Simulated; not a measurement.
# SnO: a line through an energy map

How does the energy of SnO (Pmn2_1, No. 31; 4 atoms in the cell) vary with equal normal strain along x and y, at engineering shear strain xy = 0.0 %?

Computed with an electronic-structure code (DFT PBE+D3(BJ), scalar-relativistic, plane waves, PAW, unless a step's input says otherwise).

2 further runs of the same task are left out: 2 that didn't finish.

**1. The system as given**

The structure is orthorhombic, space group Pmn2_1 (No. 31). Conventional cell: a = 3.348 Å, b = 5.722 Å, c = 3.912 Å, α = 90.00°, β = 90.00°, γ = 90.00°. Sn (site symmetry m) is surrounded by 3 O at 2.15 to 2.16 Å. Around O (site symmetry m) lie 3 Sn at 2.15 to 2.16 Å.

As a file:

```cif
data_structure
_symmetry_space_group_name_H-M 'P 1'
_symmetry_Int_Tables_number 1
_cell_length_a 3.3475
_cell_length_b 5.7221
_cell_length_c 3.9125
_cell_angle_alpha 90.000
_cell_angle_beta 90.000
_cell_angle_gamma 90.000
_cell_volume 74.94
loop_
_atom_site_label
_atom_site_type_symbol
_atom_site_fract_x
_atom_site_fract_y
_atom_site_fract_z
_atom_site_occupancy
Sn1 Sn 0.00000 0.23451 0.52699 1
Sn2 Sn 0.50000 0.76549 0.02699 1
O1 O 0.00000 0.88361 0.72301 1
O2 O 0.50000 0.11639 0.22301 1
```

It goes back to an entry of the Materials Project, which need not be the stable form.

This cell was relaxed beforehand with the same method: volume 18.74 Å³/atom, gap on the mesh 1.32 eV.

**2. What is varied**

The energy is mapped over two homogeneous strains (x along [1 0 0], y along [0 1 0], z along [0 0 1] of the conventional cell).

The axes are (1) engineering shear strain xy: 7 values from −8.0 %; (2) equal normal strain along x and y: 7 values from −11.0 %.

Nothing else is relaxed (fractional coordinates fixed). Energies count from the relaxed crystal. Points are written as (first, second).

**3. Point (0.0 %, −11.0 %)**

File input.yaml:

```yaml
crystal:
  lattice:
    - [2.9792751417, 0.0, 0.0]
    - [0.0, 5.0926312017, 0.0]
    - [0.0, 0.0, 3.9124910623]
  atoms:
    - { symbol: Sn, position: [0.0, 0.2345104856, 0.5269946555] }
    - { symbol: Sn, position: [0.5, 0.7654895144, 0.0269946555] }
    - { symbol: O, position: [0.0, 0.8836051479, 0.7230063445] }
    - { symbol: O, position: [0.5, 0.1163948521, 0.2230063445] }
basis:
  ecutwfc: 520.0
kpoints:
  mp_grid: { grid: [8, 6, 8] }
hamiltonian:
  xc: pbe
  dispersion: d3bj
scf:
  occupations: { method: gaussian, width: 0.05 }
output:
  forces: true
  stress: true
  eigenvalues: true
```

Launch:

```sh
$ dft run input.yaml --threads 1 --pin off --max-ram 2048MiB --backend cpu --events-out ev --progress --plain --runs-dir out
```

The program printed:

```text
Warning: RAYON_NUM_THREADS=1 ignored (pool sized by the plan → 1); use --threads N
Engine: dft, x86_64-unknown-linux-gnu
Pseudopotentials: kind: paw
Pseudopotential: Sn, paw, valence charge 14, recommended cutoff 420 eV (normal), Sn.paw
Pseudopotential: O, paw, valence charge 6, recommended cutoff 420 eV (normal), O.paw
Functional definition: PBE
  parameter kappa = 0.804
  parameter beta = 0.06672455060314922
  exchange = pbe_x(kappa = kappa, mu = beta*pi^2/3)
  correlation = pbe_c(beta = beta)
Crystal: 4 atoms, lattice volume = 59.362 Å³
Basis set: ecut = 520 eV, 1599 PW (Γ), exchange–correlation on 48×80×60 points (8 copies of the dense FFT grid, shifted against one another)
Bands: 24, of which v1, the nominal top of the filled ones, is band 20 counted from 1 (19 counted from 0)
Symmetry: 4 space group operations
Space group: Pmn21 (ITA 31), of the structure as read, at distance tolerance 3.9e-5 Å
k-points: 100 of 384 (time reversal used)
Non-local potential: Sn, projectors of the file, l = 0: 2, l = 1: 2, l = 2: 2, l = 3: 2
Non-local potential: O, projectors of the file, l = 0: 2, l = 1: 2, l = 2: 1
PAW form: soft (Blöchl's): semilocal exchange-correlation on the pseudo side does not see the compensation charge
PAW one-centre angular grid: Sn, 590 points (default); XC on 64 Gauss nodes
PAW one-centre angular grid: O, 110 points (default); XC on 64 Gauss nodes
Initial density: superposition of atomic densities (neutral atoms: chi_scale 0, normalization atom), corrected by the library's trained network
Initial wavefunctions: pseudopotential atomic-orbital guess
Functional: x = pbe(κ = 0.804, μ = 0.2195149727645171), c = pbe(β = 0.06672455060314922)
SCF iter   1: F=—  HF=-13182.405146 eV  |F-HF|=—  |Δ(HF+E_count)|=         —  Δρ=4.89e-3  dr2=1.16e-2  ethr=1.77e-3  ⟨swp⟩=6.3  Hψ=11448  notcnv=0
preconditioner: auto → none  [insulator: Δε(μ)=0.797 eV  Ē_g=19.233 eV  σ=0.050 eV  W_gap=1.00  n_scr=16 (ndim 8)  ℏωp=30.5 eV  f_vac=0.000  D(μ)=0.00/eV (n_scr^D=0)  ε∞_Penn≈3.5]
SCF iter   2: F=—  HF=-13182.403684 eV  |F-HF|=—  |Δ(HF+E_count)|=   1.46e-3  Δρ=2.50e-3  dr2=1.91e-3  ethr=2.90e-5  ⟨swp⟩=2.8  Hψ=5456  notcnv=0
SCF iter   3: F=—  HF=-13182.403925 eV  |F-HF|=—  |Δ(HF+E_count)|=   2.41e-4  Δρ=5.46e-4  dr2=1.23e-4  ethr=4.77e-6  ⟨swp⟩=2.0  Hψ=3603  notcnv=0
SCF iter   4: F=—  HF=-13182.403943 eV  |F-HF|=—  |Δ(HF+E_count)|=   1.76e-5  Δρ=7.22e-5  dr2=1.74e-6  ethr=3.08e-7  ⟨swp⟩=2.3  Hψ=3912  notcnv=0
SCF iter   5: F=—  HF=-13182.403960 eV  |F-HF|=—  |Δ(HF+E_count)|=   1.67e-5  Δρ=2.13e-5  dr2=3.50e-7  ethr=4.35e-9  ⟨swp⟩=2.0  Hψ=4400  notcnv=0
SCF iter   6: F=-13182.403960 eV  HF=-13182.403960 eV  |F-HF|=2.76e-8  |Δ(HF+E_count)|=   4.03e-8  Δρ=7.67e-6  dr2=4.61e-8  ethr=2.50e-10  ⟨swp⟩=6.7  Hψ=11426  notcnv=0
SCF 1 converged in 6 iterations: F = -13182.403960 eV  dr2 = 4.61e-8
SCF converged after 6 iterations
Free energy (F): -13182.403960 eV
Harris-Foulkes:  -13182.403960 eV  (|F-HF|=2.76e-8)
Internal energy: -13182.403960 eV  (E = F + TS)
E sigma→0 (E₀):  -13182.403960 eV
Fermi energy:    12.401402 eV
--- Per-component energies (eV) ---
  E_band       = -104.377229
  E_kinetic    = 741.307303
  E_local      = -2466.713686  (includes V_loc(G=0)·N_el)
  E_nonlocal   = 35.180959
  E_hartree    = 1380.854375
  E_xc         = -916.912308
  E_vxc        = -386.259241  (∫ρ·V_xc dr)
  E_paw        = -8594.501791  (= ΣΔE_a)
  E_vpaw       = -789.607487  (= ΣTr[D̂ρ^β])
  E_aug_tail   = 0.001626  (compensation charges beyond the density's cutoff)
  E_ewald      = -3360.504364
  E_disp       = -1.116075  (pairwise vdW)
  E_smearing   = -0.000000  (= −TS)
  E_closure    = 0.000000  (closes the sum)
  Σ components = -13182.403960   (vs F -13182.403960, Δ=0.00e0)
--- Forces (eV/Å), atoms counted from 1 ---
  atom   1  Sn     0.00000000     4.89832647     1.13325883
  atom   2  Sn     0.00000000    -4.89832647     1.13325883
  atom   3  O     -0.00000000    -1.12000480    -1.13336427
  atom   4  O     -0.00000000     1.12000480    -1.13336427
  max |Σ_I F_I| component: 2.11e-4 eV/Å
--- Stress (GPa, compression-positive) ---
       39.552542       0.000000       0.000000
        0.000000      40.482091       0.000000
        0.000000       0.000000      28.958126
  P = ⅓ Tr σ = 36.3309 GPa (363.309 kbar)
--- Band table (eV; the first three rows and the last of 100) ---
  k-point 0: bands = ["-10.6371", "-9.7050", "-9.4949", "-9.3626", "-9.2187", "-9.1626", "-9.1402", "-9.0754", "-8.9787", "-8.9709", "-8.9443", "-5.8577", "2.7180", "4.7661", "6.4917", "6.5109", "6.9232", "8.3415", "8.4534", "11.7046", "15.1871", "16.0311", "18.4227", "19.3905"]
  k-point 1: bands = ["-10.6219", "-9.8628", "-9.3942", "-9.3573", "-9.2187", "-9.1676", "-9.1326", "-9.0702", "-8.9886", "-8.9744", "-8.8047", "-5.9760", "2.7163", "4.7834", "6.2041", "6.6528", "6.9863", "8.3008", "8.7708", "11.3170", "15.2596", "16.1460", "18.4340", "18.6229"]
  k-point 2: bands = ["-10.5760", "-10.0719", "-9.3442", "-9.3313", "-9.2177", "-9.1797", "-9.1110", "-9.0569", "-9.0007", "-8.9845", "-8.4364", "-6.3090", "2.7721", "4.5723", "5.9932", "7.0121", "7.1636", "8.1774", "9.2428", "10.4725", "15.3656", "16.3727", "17.5876", "18.5105"]
  k-point 99: bands = ["-10.6128", "-10.6128", "-9.3195", "-9.3195", "-9.1728", "-9.1728", "-9.0358", "-9.0358", "-8.9367", "-8.9367", "-6.1474", "-6.1474", "2.8704", "2.8704", "6.1078", "6.1078", "7.0269", "7.0269", "11.8911", "11.8911", "13.9842", "13.9842", "17.1320", "17.1320"]
```

Wall time 7.7 s (1 thread of Intel Xeon 6975P-C (Granite Rapids), shared host); peak memory 0.48 GiB.

That is 396 meV/atom from the zero.

**4. The run at (0.0 %, −7.3 %)**

input.yaml: that of step 3 with these lines changed.

```diff
@@ -2,4 +2,4 @@
   lattice:
-    - [2.9792751417, 0.0, 0.0]
-    - [0.0, 5.0926312017, 0.0]
+    - [3.1021283975, 0.0, 0.0]
+    - [0.0, 5.3026307131, 0.0]
     - [0.0, 0.0, 3.9124910623]
```

Launch:

```sh
$ dft run input.yaml --threads 1 --pin off --max-ram 2048MiB --backend cpu --events-out ev --progress --plain --runs-dir out
```

The program printed:

```text
[... 31 lines left out ...]
SCF 1 converged in 6 iterations: F = -13183.352705 eV  dr2 = 1.88e-8
SCF converged after 6 iterations
Free energy (F): -13183.352705 eV
Harris-Foulkes:  -13183.352705 eV  (|F-HF|=1.18e-8)
Internal energy: -13183.352705 eV  (E = F + TS)
E sigma→0 (E₀):  -13183.352705 eV
Fermi energy:    11.066667 eV
--- Per-component energies (eV) ---
  E_band       = -147.293712
  E_kinetic    = 733.762211
  E_local      = -2593.516799  (includes V_loc(G=0)·N_el)
  E_nonlocal   = 33.887873
  E_hartree    = 1424.227635
  E_xc         = -915.286158
  E_vxc        = -383.891995  (∫ρ·V_xc dr)
  E_paw        = -8591.920303  (= ΣΔE_a)
  E_vpaw       = -785.994285  (= ΣTr[D̂ρ^β])
  E_aug_tail   = 0.001544  (compensation charges beyond the density's cutoff)
  E_ewald      = -3273.479651
  E_disp       = -1.029057  (pairwise vdW)
  E_smearing   = -0.000000  (= −TS)
  E_closure    = 0.000000  (closes the sum)
  Σ components = -13183.352705   (vs F -13183.352705, Δ=0.00e0)
--- Forces (eV/Å), atoms counted from 1 ---
  atom   1  Sn     0.00000000     2.86555643     0.66835927
  atom   2  Sn     0.00000000    -2.86555643     0.66835927
  atom   3  O      0.00000000    -0.56500675    -0.66836402
  atom   4  O      0.00000000     0.56500675    -0.66836402
  max |Σ_I F_I| component: 9.52e-6 eV/Å
--- Stress (GPa, compression-positive) ---
       21.793469       0.000000       0.000000
        0.000000      22.147969       0.000000
        0.000000       0.000000      15.308025
  P = ⅓ Tr σ = 19.7498 GPa (197.498 kbar)
--- Band table (eV; the first three rows and the last of 100) ---
  k-point 0: bands = ["-11.4401", "-10.7095", "-10.5401", "-10.4539", "-10.4507", "-10.4040", "-10.3641", "-10.3374", "-10.2475", "-10.2413", "-9.8449", "-7.0390", "2.0414", "3.8532", "5.4947", "5.7467", "5.8841", "7.2792", "7.5403", "10.4487", "13.7983", "14.3417", "16.9858", "17.5273"]
  k-point 1: bands = ["-11.4264", "-10.7838", "-10.5346", "-10.4652", "-10.4510", "-10.4088", "-10.3590", "-10.3325", "-10.2536", "-10.2504", "-9.6785", "-7.1348", "2.0250", "3.8574", "5.2428", "5.8891", "5.9471", "7.2409", "7.8186", "10.1232", "13.7594", "14.4570", "16.7994", "17.0094"]
  k-point 2: bands = ["-11.3851", "-10.9374", "-10.5210", "-10.4753", "-10.4511", "-10.4201", "-10.3445", "-10.3202", "-10.2677", "-10.2587", "-9.3040", "-7.4092", "2.0411", "3.6351", "5.0970", "6.1241", "6.2030", "7.1233", "8.2516", "9.3746", "13.6844", "14.6412", "15.8253", "17.0782"]
  k-point 99: bands = ["-11.4262", "-11.4262", "-10.5046", "-10.5046", "-10.3857", "-10.3857", "-10.3122", "-10.3122", "-10.2249", "-10.2249", "-7.3360", "-7.3360", "2.1722", "2.1722", "5.2653", "5.2653", "6.0729", "6.0729", "10.3235", "10.3235", "12.7403", "12.7403", "15.3720", "15.3720"]
```

Wall time 7.8 s (1 thread of Intel Xeon 6975P-C (Granite Rapids), shared host); peak memory 0.48 GiB.

That is 159 meV/atom from the zero.

**5. Point (0.0 %, −3.7 %)**

input.yaml: that of step 4 with these lines changed.

```diff
@@ -2,4 +2,4 @@
   lattice:
-    - [3.1021283975, 0.0, 0.0]
-    - [0.0, 5.3026307131, 0.0]
+    - [3.2246469034, 0.0, 0.0]
+    - [0.0, 5.5120580186, 0.0]
     - [0.0, 0.0, 3.9124910623]
```

Launch:

```sh
$ dft run input.yaml --threads 1 --pin off --max-ram 2048MiB --backend cpu --events-out ev --progress --plain --runs-dir out
```

The program printed:

```text
[... 31 lines left out ...]
SCF 1 converged in 6 iterations: F = -13183.843205 eV  dr2 = 1.20e-8
SCF converged after 6 iterations
Free energy (F): -13183.843205 eV
Harris-Foulkes:  -13183.843205 eV  (|F-HF|=4.64e-9)
Internal energy: -13183.843205 eV  (E = F + TS)
E sigma→0 (E₀):  -13183.843205 eV
Fermi energy:    9.894064 eV
--- Per-component energies (eV) ---
  E_band       = -185.648980
  E_kinetic    = 727.269757
  E_local      = -2713.749873  (includes V_loc(G=0)·N_el)
  E_nonlocal   = 32.873844
  E_hartree    = 1466.279095
  E_xc         = -913.838151
  E_vxc        = -381.770667  (∫ρ·V_xc dr)
  E_paw        = -8589.681631  (= ΣΔE_a)
  E_vpaw       = -782.832444  (= ΣTr[D̂ρ^β])
  E_aug_tail   = 0.001516  (compensation charges beyond the density's cutoff)
  E_ewald      = -3192.044727
  E_disp       = -0.953036  (pairwise vdW)
  E_smearing   = -0.000000  (= −TS)
  E_closure    = -0.000000  (closes the sum)
  Σ components = -13183.843205   (vs F -13183.843205, Δ=0.00e0)
--- Forces (eV/Å), atoms counted from 1 ---
  atom   1  Sn     0.00000000     1.26301130     0.29793988
  atom   2  Sn     0.00000000    -1.26301130     0.29793988
  atom   3  O     -0.00000000    -0.21024791    -0.29790858
  atom   4  O     -0.00000000     0.21024791    -0.29790858
  max |Σ_I F_I| component: 6.26e-5 eV/Å
--- Stress (GPa, compression-positive) ---
        9.139601       0.000000       0.000000
        0.000000       9.164855       0.000000
        0.000000       0.000000       6.130480
  P = ⅓ Tr σ = 8.1450 GPa (81.450 kbar)
--- Band table (eV; the first three rows and the last of 100) ---
  k-point 0: bands = ["-12.2346", "-11.7417", "-11.6294", "-11.5711", "-11.5342", "-11.5241", "-11.4856", "-11.4754", "-11.4025", "-11.4017", "-10.3305", "-8.0237", "1.4364", "3.0012", "4.6394", "5.0065", "5.1218", "6.3693", "6.7521", "9.2840", "12.5824", "12.8290", "15.7139", "15.8990"]
  k-point 1: bands = ["-12.2233", "-11.7710", "-11.6238", "-11.5717", "-11.5384", "-11.5372", "-11.4824", "-11.4713", "-11.4095", "-11.4040", "-10.2172", "-8.1006", "1.4150", "2.9966", "4.4384", "5.0694", "5.2417", "6.3341", "6.9911", "9.0161", "12.4476", "12.9411", "15.1969", "15.7456"]
  k-point 2: bands = ["-12.1894", "-11.8529", "-11.6099", "-11.5725", "-11.5569", "-11.5482", "-11.4730", "-11.4611", "-11.4203", "-11.4107", "-9.9235", "-8.3237", "1.4110", "2.7916", "4.3361", "5.2457", "5.5060", "6.2242", "7.3777", "8.3630", "12.2131", "13.0791", "14.2724", "15.7838"]
  k-point 99: bands = ["-12.2245", "-12.2245", "-11.5969", "-11.5969", "-11.4985", "-11.4985", "-11.4713", "-11.4713", "-11.3871", "-11.3871", "-8.3139", "-8.3139", "1.5759", "1.5759", "4.5566", "4.5566", "5.2343", "5.2343", "8.9371", "8.9371", "11.6337", "11.6337", "13.8072", "13.8072"]
```

Run time: 8.2 s. Hardware: 1 thread of Intel Xeon 6975P-C (Granite Rapids), shared host; peak memory 0.51 GiB.

That is 36 meV/atom from the zero.

**6. The run at (0.0 %, 3.7 %)**

input.yaml: that of step 5 with these lines changed.

```diff
@@ -2,4 +2,4 @@
   lattice:
-    - [3.2246469034, 0.0, 0.0]
-    - [0.0, 5.5120580186, 0.0]
+    - [3.470353415, 0.0, 0.0]
+    - [0.0, 5.9320570414, 0.0]
     - [0.0, 0.0, 3.9124910623]
```

Launch:

```sh
$ dft run input.yaml --threads 1 --pin off --max-ram 2048MiB --backend cpu --events-out ev --progress --plain --runs-dir out
```

The program printed:

```text
[... 31 lines left out ...]
SCF 1 converged in 6 iterations: F = -13183.866276 eV  dr2 = 3.83e-8
SCF converged after 6 iterations
Free energy (F): -13183.866276 eV
Harris-Foulkes:  -13183.866276 eV  (|F-HF|=9.99e-9)
Internal energy: -13183.866276 eV  (E = F + TS)
E sigma→0 (E₀):  -13183.866276 eV
Fermi energy:    7.907076 eV
--- Per-component energies (eV) ---
  E_band       = -251.859216
  E_kinetic    = 716.744813
  E_local      = -2938.560407  (includes V_loc(G=0)·N_el)
  E_nonlocal   = 31.451459
  E_hartree    = 1547.143406
  E_xc         = -911.309893
  E_vxc        = -378.059049  (∫ρ·V_xc dr)
  E_paw        = -8586.099727  (= ΣΔE_a)
  E_vpaw       = -777.731108  (= ΣTr[D̂ρ^β])
  E_aug_tail   = 0.001486  (compensation charges beyond the density's cutoff)
  E_ewald      = -3042.411231
  E_disp       = -0.826183  (pairwise vdW)
  E_smearing   = -0.000000  (= −TS)
  E_closure    = 0.000000  (closes the sum)
  Σ components = -13183.866276   (vs F -13183.866276, Δ=0.00e0)
--- Forces (eV/Å), atoms counted from 1 ---
  atom   1  Sn    -0.00000000    -0.98875735    -0.22229578
  atom   2  Sn    -0.00000000     0.98875735    -0.22229578
  atom   3  O     -0.00000000     0.10326678     0.22229526
  atom   4  O      0.00000000    -0.10326678     0.22229526
  max |Σ_I F_I| component: 1.05e-6 eV/Å
--- Stress (GPa, compression-positive) ---
       -6.584047      -0.000000      -0.000000
       -0.000000      -6.435739      -0.000000
       -0.000000      -0.000000      -3.876459
  P = ⅓ Tr σ = -5.6321 GPa (-56.321 kbar)
--- Band table (eV; the first three rows and the last of 100) ---
  k-point 0: bands = ["-13.8182", "-13.6325", "-13.5843", "-13.5505", "-13.5316", "-13.5035", "-13.4782", "-13.4687", "-13.4429", "-13.4251", "-11.0331", "-9.5251", "0.3391", "1.3952", "3.3305", "3.6132", "4.1315", "4.8866", "5.4561", "7.1931", "10.2309", "10.6243", "13.1980", "13.3713"]
  k-point 1: bands = ["-13.8125", "-13.6373", "-13.5786", "-13.5514", "-13.5341", "-13.5089", "-13.4772", "-13.4666", "-13.4453", "-13.4265", "-10.9673", "-9.5727", "0.3284", "1.3927", "3.2062", "3.6757", "4.1993", "4.8595", "5.6211", "7.0165", "10.3304", "10.3324", "12.5132", "13.4244"]
  k-point 2: bands = ["-13.7954", "-13.6556", "-13.5648", "-13.5532", "-13.5403", "-13.5200", "-13.4739", "-13.4609", "-13.4500", "-13.4306", "-10.7836", "-9.7136", "0.3310", "1.2801", "3.1395", "3.8501", "4.3564", "4.7699", "5.9051", "6.5390", "9.8137", "10.3983", "11.6301", "13.3998"]
  k-point 99: bands = ["-13.8135", "-13.8135", "-13.5506", "-13.5506", "-13.5078", "-13.5078", "-13.4788", "-13.4788", "-13.4204", "-13.4204", "-9.7728", "-9.7728", "0.5686", "0.5686", "3.4268", "3.4268", "3.8216", "3.8216", "6.6482", "6.6482", "9.6920", "9.6920", "11.1714", "11.1714"]
```

It took 9.3 s on 1 thread of Intel Xeon 6975P-C (Granite Rapids), shared host; peak memory 0.53 GiB.

Energy on the map's scale: 30 meV/atom.

(Part 1 of 2 ends here.)
